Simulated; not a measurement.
**MoS2: O on a S site**

Aim: put O on a S site into a supercell of MoS2 (P-3m1 host), relax it, and see where its spin, its levels and any extra charge sit.

Program: an electronic-structure code. Level of theory: DFT PBE, scalar-relativistic, plane waves, PAW. These are calculated values, not measurements.

## (1) The structure to begin with

The structure is trigonal, space group P-3m1 (No. 164). Conventional cell: a = 3.185 Å, b = 3.185 Å, c = 21.671 Å, α = 90.00°, β = 90.00°, γ = 120.00°. Mo (site symmetry 3m) is surrounded by 6 S at 2.40 to 2.41 Å. S (site symmetry 3m) has 3 Mo at 2.40 Å in its first shell of neighbours. S (site symmetry 3m) is surrounded by 3 Mo at 2.41 Å.

Coordinates:

```
Mo S
1.0
     9.55362    0.00000    0.00000
    -4.77681    8.27368    0.00000
     0.00000    0.00000   21.67054
Mo S
18 36
Direct
  0.22222 0.11111 0.14884
  0.22222 0.44444 0.14884
  0.22222 0.77778 0.14884
  0.55556 0.11111 0.14884
  0.55556 0.44444 0.14884
  0.55556 0.77778 0.14884
  0.88889 0.11111 0.14884
  0.88889 0.44444 0.14884
  0.88889 0.77778 0.14884
  0.11111 0.22222 0.85116
  0.11111 0.55556 0.85116
  0.11111 0.88889 0.85116
  0.44444 0.22222 0.85116
  0.44444 0.55556 0.85116
  0.44444 0.88889 0.85116
  0.77778 0.22222 0.85116
  0.77778 0.55556 0.85116
  0.77778 0.88889 0.85116
  0.11111 0.22222 0.22037
  0.11111 0.55556 0.22037
  0.11111 0.88889 0.22037
  0.44444 0.22222 0.22037
  0.44444 0.55556 0.22037
  0.44444 0.88889 0.22037
  0.77778 0.22222 0.22037
  0.77778 0.55556 0.22037
  0.77778 0.88889 0.22037
  0.22222 0.11111 0.92275
  0.22222 0.44444 0.92275
  0.22222 0.77778 0.92275
  0.55556 0.11111 0.92275
  0.55556 0.44444 0.92275
  0.55556 0.77778 0.92275
  0.88889 0.11111 0.92275
  0.88889 0.44444 0.92275
  0.88889 0.77778 0.92275
  0.11111 0.22222 0.07725
  0.11111 0.55556 0.07725
  0.11111 0.88889 0.07725
  0.44444 0.22222 0.07725
  0.44444 0.55556 0.07725
  0.44444 0.88889 0.07725
  0.77778 0.22222 0.07725
  0.77778 0.55556 0.07725
  0.77778 0.88889 0.07725
  0.22222 0.11111 0.77963
  0.22222 0.44444 0.77963
  0.22222 0.77778 0.77963
  0.55556 0.11111 0.77963
  0.55556 0.44444 0.77963
  0.55556 0.77778 0.77963
  0.88889 0.11111 0.77963
  0.88889 0.44444 0.77963
  0.88889 0.77778 0.77963
```

The runs take a perfect supercell of 54 atoms; the defect goes to fractional position (0.111, 0.222, 0.220).

## (2) The perfect supercell

input.yaml reads:

```yaml
crystal:
  lattice:
    - [9.553624, 0.0, 0.0]
    - [-4.776812, 8.273681, 0.0]
    - [0.0, 0.0, 21.670535]
  atoms:
    - { symbol: Mo, position: [0.222222, 0.111111, 0.14884] }
    - { symbol: Mo, position: [0.222222, 0.444444, 0.14884] }
    - { symbol: Mo, position: [0.222222, 0.777778, 0.14884] }
    - { symbol: Mo, position: [0.555556, 0.111111, 0.14884] }
    - { symbol: Mo, position: [0.555556, 0.444444, 0.14884] }
    - { symbol: Mo, position: [0.555556, 0.777778, 0.14884] }
    - { symbol: Mo, position: [0.888889, 0.111111, 0.14884] }
    - { symbol: Mo, position: [0.888889, 0.444444, 0.14884] }
    - { symbol: Mo, position: [0.888889, 0.777778, 0.14884] }
    - { symbol: Mo, position: [0.111111, 0.222222, 0.85116] }
    - { symbol: Mo, position: [0.111111, 0.555556, 0.85116] }
    - { symbol: Mo, position: [0.111111, 0.888889, 0.85116] }
    - { symbol: Mo, position: [0.444444, 0.222222, 0.85116] }
    - { symbol: Mo, position: [0.444444, 0.555556, 0.85116] }
    - { symbol: Mo, position: [0.444444, 0.888889, 0.85116] }
    - { symbol: Mo, position: [0.777778, 0.222222, 0.85116] }
    - { symbol: Mo, position: [0.777778, 0.555556, 0.85116] }
    - { symbol: Mo, position: [0.777778, 0.888889, 0.85116] }
    - { symbol: S, position: [0.111111, 0.222222, 0.220375] }
    - { symbol: S, position: [0.111111, 0.555556, 0.220375] }
    - { symbol: S, position: [0.111111, 0.888889, 0.220375] }
    - { symbol: S, position: [0.444444, 0.222222, 0.220375] }
    - { symbol: S, position: [0.444444, 0.555556, 0.220375] }
    - { symbol: S, position: [0.444444, 0.888889, 0.220375] }
    - { symbol: S, position: [0.777778, 0.222222, 0.220375] }
    - { symbol: S, position: [0.777778, 0.555556, 0.220375] }
    - { symbol: S, position: [0.777778, 0.888889, 0.220375] }
    - { symbol: S, position: [0.222222, 0.111111, 0.922749] }
    - { symbol: S, position: [0.222222, 0.444444, 0.922749] }
    - { symbol: S, position: [0.222222, 0.777778, 0.922749] }
    - { symbol: S, position: [0.555556, 0.111111, 0.922749] }
    - { symbol: S, position: [0.555556, 0.444444, 0.922749] }
    - { symbol: S, position: [0.555556, 0.777778, 0.922749] }
    - { symbol: S, position: [0.888889, 0.111111, 0.922749] }
    - { symbol: S, position: [0.888889, 0.444444, 0.922749] }
    - { symbol: S, position: [0.888889, 0.777778, 0.922749] }
    - { symbol: S, position: [0.111111, 0.222222, 0.077251] }
    - { symbol: S, position: [0.111111, 0.555556, 0.077251] }
    - { symbol: S, position: [0.111111, 0.888889, 0.077251] }
    - { symbol: S, position: [0.444444, 0.222222, 0.077251] }
    - { symbol: S, position: [0.444444, 0.555556, 0.077251] }
    - { symbol: S, position: [0.444444, 0.888889, 0.077251] }
    - { symbol: S, position: [0.777778, 0.222222, 0.077251] }
    - { symbol: S, position: [0.777778, 0.555556, 0.077251] }
    - { symbol: S, position: [0.777778, 0.888889, 0.077251] }
    - { symbol: S, position: [0.222222, 0.111111, 0.779625] }
    - { symbol: S, position: [0.222222, 0.444444, 0.779625] }
    - { symbol: S, position: [0.222222, 0.777778, 0.779625] }
    - { symbol: S, position: [0.555556, 0.111111, 0.779625] }
    - { symbol: S, position: [0.555556, 0.444444, 0.779625] }
    - { symbol: S, position: [0.555556, 0.777778, 0.779625] }
    - { symbol: S, position: [0.888889, 0.111111, 0.779625] }
    - { symbol: S, position: [0.888889, 0.444444, 0.779625] }
    - { symbol: S, position: [0.888889, 0.777778, 0.779625] }
basis:
  ecutwfc: 420
  fft_grid_basis: typed
kpoints:
  mp_grid: { grid: [3, 3, 1] }
hamiltonian:
  xc: pbe
  pseudopotentials: { kind: paw }
scf:
  occupations: { method: gaussian, width: 0.05 }
output:
  forces: true
  stress: false
  eigenvalues: true
  bader: false
  write_density: true
  volumetric_format: npy
```

Command:

```sh
> dft run input.yaml --threads 8 --pin off --max-ram 16384MiB --backend cpu --events-out ev --progress --plain --runs-dir out
```

The program printed (excerpt; [...] marks lines left out):

```text
Warning: the atoms were moved onto the symmetric positions of the space group found under crystal.symmetry.tolerance 1.0e-5 (fractional; no operation is sought that the atoms, as they stand in a round, miss by more than twice it, and no atom is moved by as much as it), and the run uses [...]
Warning: RAYON_NUM_THREADS=8 ignored (pool sized by the plan → 8); use --threads N
[...]
Pseudopotentials: kind: paw
Pseudopotential: Mo, paw, valence charge 14, recommended cutoff 420 eV (normal), Mo.paw
Pseudopotential: S, paw, valence charge 6, recommended cutoff 420 eV (normal), S.paw
Functional definition: PBE
[...]
Crystal: 54 atoms, lattice volume = 1712.918 Å³
Basis set: ecut = 420 eV, 33385 PW (Γ), exchange–correlation on 128×128×300 points (8 copies of the dense FFT grid, shifted against one another)
[...]
k-points: 3 of 9
[...]
SCF iter   1: F=—  HF=-121730.443360 eV  |F-HF|=—  |Δ(HF+E_count)|=         —  Δρ=4.30e-3  dr2=5.31e-1  ethr=1.77e-3  ⟨swp⟩=8.0  Hψ=3985  notcnv=0
[...]
SCF iter   8: F=-121730.536962 eV  HF=-121730.536962 eV  |F-HF|=1.66e-8  |Δ(HF+E_count)|=   1.00e-7  Δρ=1.75e-6  dr2=6.12e-8  ethr=2.14e-11  ⟨swp⟩=10.3  Hψ=4539  notcnv=0
[...]
SCF converged after 8 iterations
Free energy (F): -121730.536962 eV
[...]
E sigma→0 (E₀):  -121730.536962 eV
Fermi energy:    4.157594 eV
[...]
--- Forces (eV/Å), atoms counted from 1 ---
  atom   1  Mo     0.00000000    -0.00000000    -0.00162346
  atom   2  Mo     0.00000000    -0.00000000    -0.00162346
  atom   3  Mo     0.00000000    -0.00000000    -0.00162346
  atom   4  Mo     0.00000000    -0.00000000    -0.00162346
  atom   5  Mo    -0.00000000    -0.00000000    -0.00162346
  atom   6  Mo     0.00000000    -0.00000000    -0.00162346
  atom   7  Mo     0.00000000    -0.00000000    -0.00162346
  atom   8  Mo     0.00000000    -0.00000000    -0.00162346
[...]
--- Band table (eV) ---
[...]
```

It took 4.9 s on 8 threads of AMD EPYC 9R45 (Zen 5), shared host; peak memory 6.6 GiB.

## (3) Relaxing the defect cell

Atoms within 3.2 Å of the site are nudged at random by about 0.03 Å, and the nearest get small starting moments, so that symmetry and spin can break.

Edit input.yaml of step 2 so:

```diff
@@ -6,4 +6,4 @@
   atoms:
-    - { symbol: Mo, position: [0.222222, 0.111111, 0.14884] }
-    - { symbol: Mo, position: [0.222222, 0.444444, 0.14884] }
+    - { symbol: Mo, position: [0.2322586195, 0.1207576332, 0.1487918332], spin: 0.5 }
+    - { symbol: Mo, position: [0.2233405012, 0.4461925464, 0.1475074693], spin: 0.5 }
     - { symbol: Mo, position: [0.222222, 0.777778, 0.14884] }
@@ -12,3 +12,3 @@
     - { symbol: Mo, position: [0.555556, 0.777778, 0.14884] }
-    - { symbol: Mo, position: [0.888889, 0.111111, 0.14884] }
+    - { symbol: Mo, position: [0.887864179, 0.1169374639, 0.1491084712], spin: 0.5 }
     - { symbol: Mo, position: [0.888889, 0.444444, 0.14884] }
@@ -24,11 +24,11 @@
     - { symbol: Mo, position: [0.777778, 0.888889, 0.85116] }
-    - { symbol: S, position: [0.111111, 0.222222, 0.220375] }
-    - { symbol: S, position: [0.111111, 0.555556, 0.220375] }
-    - { symbol: S, position: [0.111111, 0.888889, 0.220375] }
-    - { symbol: S, position: [0.444444, 0.222222, 0.220375] }
-    - { symbol: S, position: [0.444444, 0.555556, 0.220375] }
+    - { symbol: O, position: [0.1119509359, 0.2251379777, 0.2211801776], spin: 0.5 }
+    - { symbol: S, position: [0.1110316902, 0.5569507089, 0.2189427092] }
+    - { symbol: S, position: [0.1109774116, 0.888193627, 0.2196270035] }
+    - { symbol: S, position: [0.4438060759, 0.2232188944, 0.2186410396] }
+    - { symbol: S, position: [0.4463868368, 0.5581801144, 0.2196233678] }
     - { symbol: S, position: [0.444444, 0.888889, 0.220375] }
-    - { symbol: S, position: [0.777778, 0.222222, 0.220375] }
+    - { symbol: S, position: [0.7824857152, 0.2286809825, 0.219842191] }
     - { symbol: S, position: [0.777778, 0.555556, 0.220375] }
-    - { symbol: S, position: [0.777778, 0.888889, 0.220375] }
+    - { symbol: S, position: [0.7747376259, 0.8902678733, 0.2222355198] }
     - { symbol: S, position: [0.222222, 0.111111, 0.922749] }
@@ -42,3 +42,3 @@
     - { symbol: S, position: [0.888889, 0.777778, 0.922749] }
-    - { symbol: S, position: [0.111111, 0.222222, 0.077251] }
+    - { symbol: S, position: [0.1060904599, 0.2214839878, 0.0774566432] }
     - { symbol: S, position: [0.111111, 0.555556, 0.077251] }
@@ -60,2 +60,4 @@
     - { symbol: S, position: [0.888889, 0.777778, 0.779625] }
+magnetization:
+  spin_polarized: true
 basis:
@@ -73,5 +75,10 @@
   stress: false
-  eigenvalues: true
+  eigenvalues: false
   bader: false
-  write_density: true
+  write_density: false
   volumetric_format: npy
+  populations: true
+relax:
+  adjacent_minimum: "off"
+  max_steps: 30
+  f_tol: 0.05
```

Command:

```sh
> dft run input.yaml --threads 8 --pin off --max-ram 16384MiB --backend cpu --events-out ev --progress --plain --runs-dir out
```

The program printed:

```text
settings of this run that can trade accuracy for cost: output.eigenvalues: false. Do not mix this run's numbers with those of runs without the same settings; the input reference describes each key
Warning: RAYON_NUM_THREADS=8 ignored (pool sized by the plan → 8); use --threads N
Engine: dft, x86_64-unknown-linux-gnu
Pseudopotentials: kind: paw
Pseudopotential: Mo, paw, valence charge 14, recommended cutoff 420 eV (normal), Mo.paw
Pseudopotential: O, paw, valence charge 6, recommended cutoff 420 eV (normal), O.paw
Pseudopotential: S, paw, valence charge 6, recommended cutoff 420 eV (normal), S.paw
Functional definition: PBE
  parameter kappa = 0.804
  parameter beta = 0.06672455060314922
  exchange = pbe_x(kappa = kappa, mu = beta*pi^2/3)
  correlation = pbe_c(beta = beta)
Crystal: 54 atoms, lattice volume = 1712.918 Å³
Basis set: ecut = 420 eV, 33385 PW (Γ), exchange–correlation on 128×128×300 points (8 copies of the dense FFT grid, shifted against one another)
Bands: 289, of which v1, the nominal top of the filled ones, is band 234 counted from 1 (233 counted from 0)
Symmetry: 1 space group operations
Space group: P1 (ITA 1), of the structure as read, at distance tolerance 1.2e-4 Å
Magnetic group: BNS 1.1 (UNI 1), of the structure as read, at distance tolerance 1.2e-4 Å
k-points: 5 of 9 (time reversal used)
Non-local potential: Mo, projectors of the file, l = 0: 3, l = 1: 2, l = 2: 2, l = 3: 1
Non-local potential: O, projectors of the file, l = 0: 2, l = 1: 2, l = 2: 1
Non-local potential: S, projectors of the file, l = 0: 2, l = 1: 2, l = 2: 2
PAW form: soft (Blöchl's): semilocal exchange-correlation on the pseudo side does not see the compensation charge
PAW one-centre angular grid: Mo, 590 points (default); XC on 64 Gauss nodes
PAW one-centre angular grid: O, 110 points (default); XC on 64 Gauss nodes
PAW one-centre angular grid: S, 110 points (default); XC on 64 Gauss nodes
Starting moments: Σ|m| = 2 μB on 4 of 54 sites
Initial wavefunctions: pseudopotential atomic-orbital guess
Functional: x = pbe(κ = 0.804, μ = 0.2195149727645171), c = pbe(β = 0.06672455060314922)
SCF iter   1: F=—  HF=-121417.170166 eV  |F-HF|=—  |Δ(HF+E_count)|=         —  Δρ=3.37e-2 (↑3.37e-2 ↓3.33e-2)  dr2=1.17e2  dr2_m=2.03e-1  M=0.000 μB ∫|m|=1.175 μB  β_m=0.30  ethr=3.10e-3  ⟨swp⟩=7.3  Hψ=12819  notcnv=0
Mixer restart at iter 1: flushing history
preconditioner: auto → Resta (q_TF=auto, 2.198 Å⁻¹)  ε∞=4.6  [insulator: Δε(μ)=0.883 eV  Ē_g=8.535 eV  σ=0.050 eV  W_gap=1.00  n_scr=332 (ndim 8)  ℏωp=16.1 eV  f_vac=0.407  D(μ)=0.00/eV (n_scr^D=0)  ε∞_Penn≈4.6  vacuum switching on, ρ_ref=5.3e-3 e/Å³]
spin=Collinear: Resta preconditioning applied to the charge; magnetization (m = ρ↑ − ρ↓) channel mixes plain (no charge-response kernel on spin).
SCF iter   2: F=—  HF=-121396.561865 eV  |F-HF|=—  |Δ(HF+E_count)|=    2.06e1  Δρ=1.47e-2 (↑1.47e-2 ↓1.42e-2)  dr2=1.56e1  dr2_m=1.15e-1  M=0.000 μB ∫|m|=1.020 μB  β_m=0.36  ethr=3.10e-3  ⟨swp⟩=3.0  Hψ=5640  notcnv=0  defer=475
SCF iter   3: F=—  HF=-121393.649020 eV  |F-HF|=—  |Δ(HF+E_count)|=    2.91e0  Δρ=7.79e-3 (↑7.79e-3 ↓7.67e-3)  dr2=4.15e0  dr2_m=5.12e-2  M=0.000 μB ∫|m|=0.834 μB  β_m=0.54  ethr=3.10e-3  ⟨swp⟩=3.1  Hψ=4299  notcnv=0  defer=487
SCF iter   4: F=—  HF=-121392.909216 eV  |F-HF|=—  |Δ(HF+E_count)|=   7.40e-1  Δρ=3.18e-3 (↑3.18e-3 ↓2.82e-3)  dr2=8.40e-1  dr2_m=1.00e-2  M=0.000 μB ∫|m|=0.521 μB  β_m=0.55  ethr=8.87e-4  ⟨swp⟩=3.5  Hψ=4260  notcnv=0  defer=488
SCF iter   5: F=—  HF=-121392.859486 eV  |F-HF|=—  |Δ(HF+E_count)|=   4.97e-2  Δρ=1.59e-3 (↑1.56e-3 ↓1.59e-3)  dr2=3.53e-1  dr2_m=3.28e-3  M=0.000 μB ∫|m|=0.351 μB  β_m=0.51  ethr=1.79e-4  ⟨swp⟩=3.8  Hψ=4311  notcnv=0  defer=487
SCF iter   6: F=—  HF=-121392.839404 eV  |F-HF|=—  |Δ(HF+E_count)|=   2.01e-2  Δρ=6.96e-4 (↑6.96e-4 ↓6.81e-4)  dr2=5.69e-2  dr2_m=1.49e-3  M=0.000 μB ∫|m|=0.266 μB  β_m=0.55  ethr=7.54e-5  ⟨swp⟩=3.4  Hψ=4219  notcnv=0  defer=481
[... 126 lines left out ...]
    - { symbol: S, position: [0.7828770736894748, 0.894895871418581, 0.24242081470689303] }
    - { symbol: S, position: [0.22237464082375172, 0.11161778911137167, 0.90254826813625] }
    - { symbol: S, position: [0.2223758773101437, 0.44496533827292617, 0.9025477704422389] }
    - { symbol: S, position: [0.22236946666602087, 0.778288640942924, 0.9025491567065139] }
    - { symbol: S, position: [0.5557033989276291, 0.11162432353947854, 0.9025497023401592] }
    - { symbol: S, position: [0.5557032473768753, 0.44495559984196065, 0.902552131440802] }
    - { symbol: S, position: [0.5557034175604789, 0.7782869786608809, 0.9025489736525844] }
    - { symbol: S, position: [0.889029447959695, 0.11161791620139926, 0.9025472170314981] }
    - { symbol: S, position: [0.88903702566315, 0.44495636950677514, 0.9025511887787165] }
    - { symbol: S, position: [0.8890375177213271, 0.7782895572364881, 0.9025509916947396] }
    - { symbol: S, position: [0.11124171674223293, 0.22286131410797022, 0.0924581319309904] }
    - { symbol: S, position: [0.11304728251013949, 0.5568694775801978, 0.0987512358226903] }
    - { symbol: S, position: [0.11305368781471914, 0.8906591853393286, 0.09877585140484058] }
    - { symbol: S, position: [0.44359371968999095, 0.22109382037123684, 0.09874841135897354] }
    - { symbol: S, position: [0.4435376267373232, 0.556912256210765, 0.09875724183948584] }
    - { symbol: S, position: [0.4446125089476372, 0.8895367349099483, 0.09935538029849995] }
    - { symbol: S, position: [0.7772692579396348, 0.22114190562550037, 0.09873899593576847] }
    - { symbol: S, position: [0.7779335624926869, 0.5561807237644268, 0.09841135720744322] }
    - { symbol: S, position: [0.7772849260832031, 0.8906613788522035, 0.09876718348798762] }
    - { symbol: S, position: [0.222372407208012, 0.11162020092314598, 0.7583386481476816] }
    - { symbol: S, position: [0.22237344032531128, 0.4449601884391456, 0.7583395710131516] }
    - { symbol: S, position: [0.22237173878888394, 0.7782892782257129, 0.7583409742111035] }
    - { symbol: S, position: [0.5557011372991405, 0.11162156916267126, 0.7583399001190928] }
    - { symbol: S, position: [0.5557110321636411, 0.4449590111611952, 0.7583390763296952] }
    - { symbol: S, position: [0.5557007092347984, 0.7782870214398047, 0.7583406405450747] }
    - { symbol: S, position: [0.8890357248661824, 0.11162099791348064, 0.7583389116312842] }
    - { symbol: S, position: [0.8890334367701209, 0.44496137498349125, 0.7583401101974646] }
    - { symbol: S, position: [0.8890339444537962, 0.7782803339950812, 0.7583400205845309] }
--- Löwdin populations: 54 sites ---
  site symbol       q [e]    m [muB]
     0     Mo     13.5010    -0.0000
     1     Mo     13.5010    -0.0000
     2     Mo     13.6602    -0.0000
     3     Mo     13.6603     0.0000
     4     Mo     13.6616     0.0000
     5     Mo     13.6603     0.0000
     6     Mo     13.5010    -0.0000
     7     Mo     13.6617     0.0000
     8     Mo     13.6616     0.0000
     9     Mo     13.6635     0.0000
    10     Mo     13.6634    -0.0000
    11     Mo     13.6634    -0.0000
    12     Mo     13.6634    -0.0000
    13     Mo     13.6634    -0.0000
    14     Mo     13.6634    -0.0000
    15     Mo     13.6634    -0.0000
    16     Mo     13.6634    -0.0000
    17     Mo     13.6634    -0.0000
    18      O      6.5515     0.0000
    19      S      6.0762     0.0000
    20      S      6.0762     0.0000
    21      S      6.0763     0.0000
    22      S      6.0763     0.0000
    23      S      6.0594    -0.0000
    24      S      6.0763     0.0000
    25      S      6.0678    -0.0000
    26      S      6.0763     0.0000
    27      S      6.0679     0.0000
    28      S      6.0679     0.0000
    29      S      6.0679     0.0000
    30      S      6.0679     0.0000
    31      S      6.0679     0.0000
    32      S      6.0679     0.0000
    33      S      6.0680     0.0000
    34      S      6.0679     0.0000
    35      S      6.0679     0.0000
    36      S      6.0845    -0.0000
    37      S      6.0644    -0.0000
    38      S      6.0643    -0.0000
    39      S      6.0644    -0.0000
    40      S      6.0644    -0.0000
    41      S      6.0552     0.0000
    42      S      6.0643    -0.0000
    43      S      6.0806     0.0000
    44      S      6.0643    -0.0000
    45      S      6.0666    -0.0000
    46      S      6.0666    -0.0000
    47      S      6.0666    -0.0000
    48      S      6.0666    -0.0000
    49      S      6.0666    -0.0000
    50      S      6.0666    -0.0000
    51      S      6.0667    -0.0000
    52      S      6.0666    -0.0000
    53      S      6.0666    -0.0000
  spilling = 0.007707 (of n_electrons = 468.000000)
settings of this run that can trade accuracy for cost: output.eigenvalues: false. Do not mix this run's numbers with those of runs without the same settings; the input reference describes each key
```

Wall time 4.9 min (8 threads of AMD EPYC 9R45 (Zen 5), shared host); peak memory 12 GiB.

```
step  energy from step 1 (eV)  largest force component (eV/Å)
   1                    0.000                           4.265
   2                   -1.265                           2.890
   3                   -1.755                           0.544
   4                   -1.933                           0.225
   5                   -1.966                           0.071
   6                   -1.981                           0.100
   7                   -1.987                           0.064
   8                   -1.989                           0.018
```

[end of part 1 of 3]
